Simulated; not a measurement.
# GeAs+ (singlet): correlated methods under varied settings

What do other methods and options give for GeAs+ (singlet) at this geometry, and how long do they take?

Computed with an electronic-structure code, Gaussian basis. Level: the settings change from run to run.

15 further runs of the same task are left out: 7 that didn't finish, 8 set aside as unsound or not needed. Runs told in other sessions of the task aren't counted.

## Step 1: What is computed

The geometry is a PBE0/def2-TZVP stationary point (not a proven minimum) of the parent state, kept for this charge and spin. No spin-orbit coupling is included. The filled d shell of Ge, As may be among the frozen orbitals whatever the setting's name suggests.

2 atoms, charge 1, spin multiplicity 1.

Atoms are counted from 1 here; the program's logs count them from 0.

Bond lengths: Ge1–As2 2.405 Å.

## Step 2: CASSCF(6,6)/cc-pVDZ

in.yaml reads:

```yaml
crystal:
  periodic: [false, false, false]
  atoms:
    - {symbol: Ge, position_ang: [0.000000, 0.000000, 0.000000]}
    - {symbol: As, position_ang: [0.000000, 0.000000, 2.405300]}
basis:
  gaussian: {orbitals: cc-pVDZ}
total_charge: 1
correlation: {active_space: {window: {electrons: 6, orbitals: 6}, states: [{multiplicity: 1, weights: [1, 0.5, 1]}], root: 2}}
```

The run is started by

```console
> dft run in.yaml --threads 1 --pin off --events-out ev --progress --plain --max-ram 2393MiB
```

The log of the run:

```text
Functional definition: HF
  name "HF"
  cite "Fock, Z. Phys. 61, 126 (1930) doi:10.1007/BF01340294"
  parent pbe
  exchange = exact_x
  correlation = 0
1048 factors; integrals over basis functions are off by at most 1.3e-7 eV
mean field evaluation 1: about -117253.4133 eV, gradient 2.2e1 eV
mean field evaluation 2: about -117253.4829 eV, gradient 2.2e1 eV
mean field evaluation 4: about -117256.1876 eV, gradient 1.8e0 eV
mean field evaluation 8: about -117256.2187 eV, gradient 2.3e-1 eV
mean field evaluation 16: about -117256.7518 eV, gradient 2.6e0 eV
mean field evaluation 32: about -117256.2192 eV, gradient 1.5e-2 eV
mean field evaluation 64: about -117254.8884 eV, gradient 2.5e1 eV
mean field evaluation 96: about -117255.8760 eV, gradient 1.0e1 eV
mean field -117258.45447346 eV, -4309.1687212645 hartree, gradient 3.3e-6 eV, S^2 0.000000; 8 other end points of the search recorded, 0 dependent functions left out
reference -117258.45447346 eV, -4309.1687212645 hartree; 32, 32 occupied and 22, 22 virtual orbitals, 1048 factors
state -117259.79934081 eV, -4309.2181442282 hartree
state -117259.64406674 eV, -4309.2124380113 hartree
state -117259.49144238 eV, -4309.2068291695 hartree
Total energy: -117259.49144238 eV, -4309.2068291695 hartree
```

Wall time 17 s (1 thread of Arm Neoverse V1, shared host).

From the report: 400 determinants; active occupations (of the averaged states) 1.97, 1.59, 1.56, 0.71, 0.12, 0.04.

## Step 3: BCCD(T) on RHF/cc-pVTZ

in.yaml reads:

```yaml
crystal:
  periodic: [false, false, false]
  atoms:
    - {symbol: Ge, position_ang: [0.000000, 0.000000, 0.000000]}
    - {symbol: As, position_ang: [0.000000, 0.000000, 2.405300]}
basis:
  gaussian: {orbitals: cc-pVTZ}
total_charge: 1
magnetization: {spin_polarized: false}
correlation: {method: bccd_t, electrons: outside_noble_gas, diis_vectors: 12}
scf: {lower_state_search: off}
```

Launched as before.

The log of the run:

```text
Functional definition: HF
  name "HF"
  cite "Fock, Z. Phys. 61, 126 (1930) doi:10.1007/BF01340294"
  parent pbe
  exchange = exact_x
  correlation = 0
these checks for a lower state are left out or cut short: stability, starts, cluster_reference, orbital_swaps, neighbouring_geometries, increment
574 factors; integrals over basis functions are off by at most 9.0e-4 eV
mean field evaluation 1: about -117257.3822 eV, gradient 2.4e1 eV
mean field evaluation 2: about -117257.4315 eV, gradient 2.4e1 eV
mean field evaluation 4: about -117260.1403 eV, gradient 2.4e0 eV
mean field evaluation 8: about -117260.1773 eV, gradient 3.0e-1 eV
mean field evaluation 16: about -117260.1783 eV, gradient 7.1e-4 eV
mean field evaluation 32: about -117262.3720 eV, gradient 1.3e-6 eV
mean field -117262.37199982 eV, -4309.3126877030 hartree, gradient 1.3e-6 eV, S^2 0.000000; 0 other end points of the search recorded, 0 dependent functions left out
28 core orbitals not correlated: weight in the atoms' cores, before any rotation towards them, 1.000 or more for the frozen orbitals, at most 0.000 for the correlated occupied ones
reference -117262.37199982 eV, -4309.3126877030 hartree; 4, 4 occupied and 54, 54 virtual orbitals, 574 factors
second order -4.43752046 eV of doubles, -0.00000000 eV of singles
cycle   1  -5.00481140 eV  change   -5.7e-1 eV  update   9.1e-2
cycle   2  -5.23724160 eV  change   -2.3e-1 eV  update   4.0e-2
cycle   3  -5.32172838 eV  change   -8.4e-2 eV  update   2.7e-2
cycle   4  -5.32120841 eV  change    5.2e-4 eV  update   1.3e-2
cycle   5  -5.32460488 eV  change   -3.4e-3 eV  update   7.3e-3
cycle   6  -5.32633866 eV  change   -1.7e-3 eV  update   4.0e-3
cycle   7  -5.32675426 eV  change   -4.2e-4 eV  update   2.1e-3
cycle   8  -5.32881266 eV  change   -2.1e-3 eV  update   1.2e-3
cycle   9  -5.32928447 eV  change   -4.7e-4 eV  update   6.5e-4
cycle  10  -5.32916337 eV  change    1.2e-4 eV  update   2.9e-4
cycle  11  -5.32939661 eV  change   -2.3e-4 eV  update   1.5e-4
cycle  12  -5.32935585 eV  change    4.1e-5 eV  update   7.7e-5
cycle  13  -5.32929304 eV  change    6.3e-5 eV  update   3.4e-5
cycle  14  -5.32931330 eV  change   -2.0e-5 eV  update   1.6e-5
cycle  15  -5.32930737 eV  change    5.9e-6 eV  update   6.9e-6
perturbative correction -0.31341290 eV, -0.0115177115 hartree
Total energy: -117268.01472009 eV, -4309.5200538481 hartree
Checks for a lower state left out: stability, starts, cluster_reference, orbital_swaps, neighbouring_geometries, increment
```

It took 2.6 s on 1 thread of Arm Neoverse V1, shared host.

From the report: correlation -5.6427 eV; largest double amplitude 0.14.

## Step 4: CISD/cc-pVTZ

in.yaml reads:

```yaml
crystal:
  periodic: [false, false, false]
  atoms:
    - {symbol: Ge, position_ang: [0.000000, 0.000000, 0.000000]}
    - {symbol: As, position_ang: [0.000000, 0.000000, 2.405300]}
basis:
  gaussian: {orbitals: cc-pVTZ}
total_charge: 1
correlation: {active_space: {ras: {orbitals: [4, 0, 54], electrons: 8, max_holes: 2, max_particles: 2}, fixed_orbitals: true}}
accuracy: high
```

Same command.

The log of the run:

```text
Functional definition: HF
  name "HF"
  cite "Fock, Z. Phys. 61, 126 (1930) doi:10.1007/BF01340294"
  parent pbe
  exchange = exact_x
  correlation = 0
1108 factors; integrals over basis functions are off by at most 4.6e-9 eV
mean field evaluation 1: about -117257.3042 eV, gradient 2.4e1 eV
mean field evaluation 2: about -117257.4282 eV, gradient 2.4e1 eV
mean field evaluation 4: about -117260.1396 eV, gradient 2.4e0 eV
mean field evaluation 8: about -117260.1773 eV, gradient 3.1e-1 eV
mean field evaluation 16: about -117260.1783 eV, gradient 2.5e-3 eV
mean field evaluation 32: about -117260.1783 eV, gradient 2.7e-8 eV
mean field evaluation 64: about -117261.4543 eV, gradient 1.3e1 eV
mean field evaluation 96: about -117262.3720 eV, gradient 3.3e-2 eV
mean field -117262.37200757 eV, -4309.3126879876 hartree, gradient 1.8e-8 eV, S^2 0.000000; 7 other end points of the search recorded, 0 dependent functions left out
reference -117262.37200757 eV, -4309.3126879876 hartree; 32, 32 occupied and 54, 54 virtual orbitals, 1108 factors
state -117267.26844389 eV, -4309.4926287034 hartree
Total energy: -117267.26844389 eV, -4309.4926287034 hartree
```

Run time: 8.5 s. Hardware: 1 thread of Arm Neoverse V1, shared host.

From the report: 17,363 determinants.

## Step 5: CCSDT(Q) on RHF/6-31G

in.yaml reads:

```yaml
crystal:
  periodic: [false, false, false]
  atoms:
    - {symbol: Ge, position_ang: [0.000000, 0.000000, 0.000000]}
    - {symbol: As, position_ang: [0.000000, 0.000000, 2.405300]}
basis:
  gaussian: {orbitals: 6-31G}
total_charge: 1
magnetization: {spin_polarized: false}
hamiltonian: {pseudopotentials: {relativity: none}}
correlation: {method: ccsdt_q, electrons: outside_noble_gas}
```

The command is unchanged.

The log of the run:

```text
Functional definition: HF
  name "HF"
  cite "Fock, Z. Phys. 61, 126 (1930) doi:10.1007/BF01340294"
  parent pbe
  exchange = exact_x
  correlation = 0
848 factors; integrals over basis functions are off by at most 6.2e-8 eV
mean field evaluation 1: about -117236.3716 eV, gradient 2.4e1 eV
mean field evaluation 2: about -117236.4034 eV, gradient 2.4e1 eV
mean field evaluation 4: about -117239.2787 eV, gradient 2.2e0 eV
mean field evaluation 8: about -117239.3066 eV, gradient 2.5e-1 eV
mean field evaluation 16: about -117239.4809 eV, gradient 1.3e0 eV
mean field evaluation 32: about -117241.2527 eV, gradient 5.4e-1 eV
mean field evaluation 64: about -117231.7795 eV, gradient 1.7e1 eV
mean field evaluation 96: about -117239.3073 eV, gradient 6.8e-7 eV
mean field evaluation 128: about -117241.2564 eV, gradient 3.7e-4 eV
mean field evaluation 160: about -117240.7534 eV, gradient 1.2e1 eV
mean field evaluation 192: about -117215.8358 eV, gradient 1.8e1 eV
mean field evaluation 224: about -117239.2938 eV, gradient 5.4e-1 eV
mean field evaluation 256: about -117234.2975 eV, gradient 8.5e0 eV
mean field evaluation 288: about -117234.6256 eV, gradient 5.2e-2 eV
mean field evaluation 320: about -117233.4665 eV, gradient 3.5e-4 eV
mean field evaluation 352: about -117233.4803 eV, gradient 9.9e-1 eV
mean field -117241.25636648 eV, -4308.5367024902 hartree, gradient 2.2e-6 eV, S^2 0.000000; 11 other end points of the search recorded, 0 dependent functions left out; unrestricted orbitals would lower it
mean field evaluation 384: about -117242.1536 eV, gradient 6.9e-1 eV
determinant -117241.25636648 eV, -4308.5367024902 hartree, with singles and doubles -117244.02100391 eV, -4308.6383010419 hartree
determinant -117239.30729843 eV, -4308.4650755605 hartree, with singles and doubles -117243.29383536 eV, -4308.6115780908 hartree
28 core orbitals not correlated: weight in the atoms' cores, before any rotation towards them, 0.999 or more for the frozen orbitals, at most 0.000 for the correlated occupied ones
reference -117241.25636648 eV, -4308.5367024902 hartree; 4, 4 occupied and 26, 26 virtual orbitals, 848 factors
second order -2.13996360 eV of doubles, -0.00000000 eV of singles
cycle   1  -2.47960843 eV  change   -3.4e-1 eV  update   1.1e-1
cycle   2  -2.73134032 eV  change   -2.5e-1 eV  update   5.5e-2
cycle   3  -2.91600031 eV  change   -1.8e-1 eV  update   3.7e-2
cycle   4  -2.91102224 eV  change    5.0e-3 eV  update   1.6e-2
cycle   5  -2.92157612 eV  change   -1.1e-2 eV  update   1.1e-2
cycle   6  -2.92781357 eV  change   -6.2e-3 eV  update   9.8e-3
cycle   7  -2.92830174 eV  change   -4.9e-4 eV  update   8.9e-3
cycle   8  -2.94672681 eV  change   -1.8e-2 eV  update   7.7e-3
cycle   9  -2.95646735 eV  change   -9.7e-3 eV  update   5.3e-3
cycle  10  -2.95372741 eV  change    2.7e-3 eV  update   4.8e-3
cycle  11  -2.95505935 eV  change   -1.3e-3 eV  update   4.7e-3
cycle  12  -2.95876446 eV  change   -3.7e-3 eV  update   4.5e-3
cycle  13  -2.97325302 eV  change   -1.4e-2 eV  update   4.1e-3
cycle  14  -2.98145664 eV  change   -8.2e-3 eV  update   3.0e-3
cycle  15  -2.98336290 eV  change   -1.9e-3 eV  update   2.1e-3
cycle  16  -2.98674053 eV  change   -3.4e-3 eV  update   1.3e-3
cycle  17  -2.98783044 eV  change   -1.1e-3 eV  update   6.8e-4
cycle  18  -2.98774999 eV  change    8.0e-5 eV  update   2.6e-4
cycle  19  -2.98774022 eV  change    9.8e-6 eV  update   1.5e-4
cycle  20  -2.98773763 eV  change    2.6e-6 eV  update   8.3e-5
cycle  21  -2.98770871 eV  change    2.9e-5 eV  update   4.2e-5
cycle  22  -2.98774101 eV  change   -3.2e-5 eV  update   2.6e-5
cycle  23  -2.98775694 eV  change   -1.6e-5 eV  update   1.2e-5
cycle  24  -2.98777218 eV  change   -1.5e-5 eV  update   6.4e-6
cycle  25  -2.98777331 eV  change   -1.1e-6 eV  update   2.6e-6
cycle  26  -2.98777086 eV  change    2.4e-6 eV  update   1.5e-6
cycle  27  -2.98777002 eV  change    8.4e-7 eV  update   7.7e-7
cycle  28  -2.98776954 eV  change    4.9e-7 eV  update   5.2e-7
cycle  29  -2.98776932 eV  change    2.2e-7 eV  update   4.1e-7
cycle  30  -2.98776912 eV  change    2.0e-7 eV  update   2.7e-7
cycle  31  -2.98776902 eV  change    9.7e-8 eV  update   1.6e-7
perturbative correction -0.04510064 eV, -0.0016574181 hartree
WARN: these amplitudes may be one of several solutions (largest doubles amplitude 0.66, level shift 0.00 eV)
Total energy: -117244.28923614 eV, -4308.6481583947 hartree
```

Run time: 8.5 s. Hardware: 1 thread of Arm Neoverse V1, shared host.

From the report: correlation -3.0329 eV; T1 0.035; largest double amplitude 0.66. The report flags that the cluster equations may have other roots.

## Step 6: CISD/def2-TZVP

in.yaml reads:

```yaml
crystal:
  periodic: [false, false, false]
  atoms:
    - {symbol: Ge, position_ang: [0.000000, 0.000000, 0.000000]}
    - {symbol: As, position_ang: [0.000000, 0.000000, 2.405300]}
basis:
  gaussian: {orbitals: def2-TZVP, point_charges: [{charge: 1.00, position_ang: [2.828, -0.206, 0.235]}]}
total_charge: 1
correlation: {active_space: {ras: {orbitals: [4, 0, 64], electrons: 8, max_holes: 2, max_particles: 2}, fixed_orbitals: true}}
accuracy: high
```

The command is unchanged.

The log of the run:

```text
Functional definition: HF
  name "HF"
  cite "Fock, Z. Phys. 61, 126 (1930) doi:10.1007/BF01340294"
  parent pbe
  exchange = exact_x
  correlation = 0
1223 factors; integrals over basis functions are off by at most 4.8e-9 eV
mean field evaluation 1: about -117256.0403 eV, gradient 1.1e1 eV
mean field evaluation 2: about -117256.1630 eV, gradient 1.1e1 eV
mean field evaluation 4: about -117256.4990 eV, gradient 1.3e0 eV
mean field evaluation 8: about -117256.5060 eV, gradient 9.0e-5 eV
mean field evaluation 16: about -117247.0477 eV, gradient 1.6e1 eV
mean field evaluation 32: about -117255.3329 eV, gradient 4.8e0 eV
mean field -117256.50604417 eV, -4309.0971178087 hartree, gradient 9.5e-8 eV, S^2 0.000000; 5 other end points of the search recorded, 0 dependent functions left out
reference -117256.50604417 eV, -4309.0971178087 hartree; 32, 32 occupied and 64, 64 virtual orbitals, 1223 factors
state -117261.48261080 eV, -4309.2800032592 hartree
Total energy: -117261.48261080 eV, -4309.2800032592 hartree
```

Run time: 9.5 s. Hardware: 1 thread of Arm Neoverse V1, shared host; peak memory 0.29 GiB.

From the report: 90,241 determinants.

## Step 7: MP2 on RHF/x2c-TZVPPall

in.yaml reads:

```yaml
crystal:
  periodic: [false, false, false]
  atoms:
    - {symbol: Ge, position_ang: [0.000000, 0.000000, 0.000000]}
    - {symbol: As, position_ang: [0.000000, 0.000000, 2.405300]}
basis:
  gaussian: {orbitals: x2c-TZVPPall}
total_charge: 1
magnetization: {spin_polarized: false}
correlation: {method: mp2, electrons: outside_noble_gas}
```

Launched as before.

The log of the run:

```text
Functional definition: HF
  name "HF"
  cite "Fock, Z. Phys. 61, 126 (1930) doi:10.1007/BF01340294"
  parent pbe
  exchange = exact_x
  correlation = 0
647 factors; integrals over basis functions are off by at most 1.1e-3 eV
mean field evaluation 1: about -118522.2678 eV, gradient 2.4e1 eV
mean field evaluation 2: about -118522.3448 eV, gradient 2.4e1 eV
mean field evaluation 4: about -118525.0446 eV, gradient 3.0e0 eV
mean field evaluation 8: about -118525.0818 eV, gradient 3.9e-1 eV
mean field evaluation 16: about -118525.0829 eV, gradient 2.4e-3 eV
mean field evaluation 32: about -118522.2678 eV, gradient 2.4e1 eV
mean field evaluation 64: about -118527.2922 eV, gradient 1.6e-6 eV
mean field evaluation 96: about -118527.2922 eV, gradient 8.7e-6 eV
mean field -118527.29217129 eV, -4355.7976466109 hartree, gradient 2.5e-6 eV, S^2 0.000000; 7 other end points of the search recorded, 0 dependent functions left out; unrestricted orbitals would lower it
unrestricted determinant -118528.40235901 eV, -4355.8384452569 hartree, S^2 1.0190
28 core orbitals not correlated: weight in the atoms' cores, before any rotation towards them, 1.000 or more for the frozen orbitals, at most 0.000 for the correlated occupied ones
reference -118527.29217129 eV, -4355.7976466109 hartree; 4, 4 occupied and 64, 64 virtual orbitals, 647 factors
second order -4.41188713 eV of doubles, -0.00000000 eV of singles
Total energy: -118531.70405842 eV, -4355.9597804723 hartree
Relativity: scalar
```

Wall time 9 s (1 thread of Arm Neoverse V1, shared host).

## Step 8: MP2 on RHF/cc-pVTZ

Changes to in.yaml since step 7:

```diff
@@ -6,3 +6,3 @@
 basis:
-  gaussian: {orbitals: x2c-TZVPPall}
+  gaussian: {orbitals: cc-pVTZ, fitting: {mean_field: def2-universal-jkfit}}
 total_charge: 1
```

The command is unchanged.

The log of the run:

```text
Functional definition: HF
  name "HF"
  cite "Fock, Z. Phys. 61, 126 (1930) doi:10.1007/BF01340294"
  parent pbe
  exchange = exact_x
  correlation = 0
532 factors; integrals over basis functions are off by at most 2.4e-1 eV
mean field evaluation 1: about -117257.4342 eV, gradient 2.4e1 eV
mean field evaluation 2: about -117255.7996 eV, gradient 3.4e1 eV
mean field evaluation 4: about -117260.1685 eV, gradient 9.5e-1 eV
mean field evaluation 8: about -117260.3692 eV, gradient 1.6e0 eV
mean field evaluation 16: about -117257.4342 eV, gradient 2.4e1 eV
mean field evaluation 32: about -117262.3706 eV, gradient 2.0e-4 eV
mean field -117262.37055283 eV, -4309.3126345271 hartree, gradient 2.2e-6 eV, S^2 0.000000; 7 other end points of the search recorded, 0 dependent functions left out; unrestricted orbitals would lower it
unrestricted determinant -117263.49780295 eV, -4309.3540602048 hartree, S^2 1.0204
28 core orbitals not correlated: weight in the atoms' cores, before any rotation towards them, 1.000 or more for the frozen orbitals, at most 0.000 for the correlated occupied ones
reference -117262.37055283 eV, -4309.3126345271 hartree; 4, 4 occupied and 54, 54 virtual orbitals, 532 factors
second order -4.43655647 eV of doubles, -0.00000000 eV of singles
Total energy: -117266.80710930 eV, -4309.4756749701 hartree
```

Run time: 7.5 s. Hardware: 1 thread of Arm Neoverse V1, shared host.

[end of part 1 of 2]
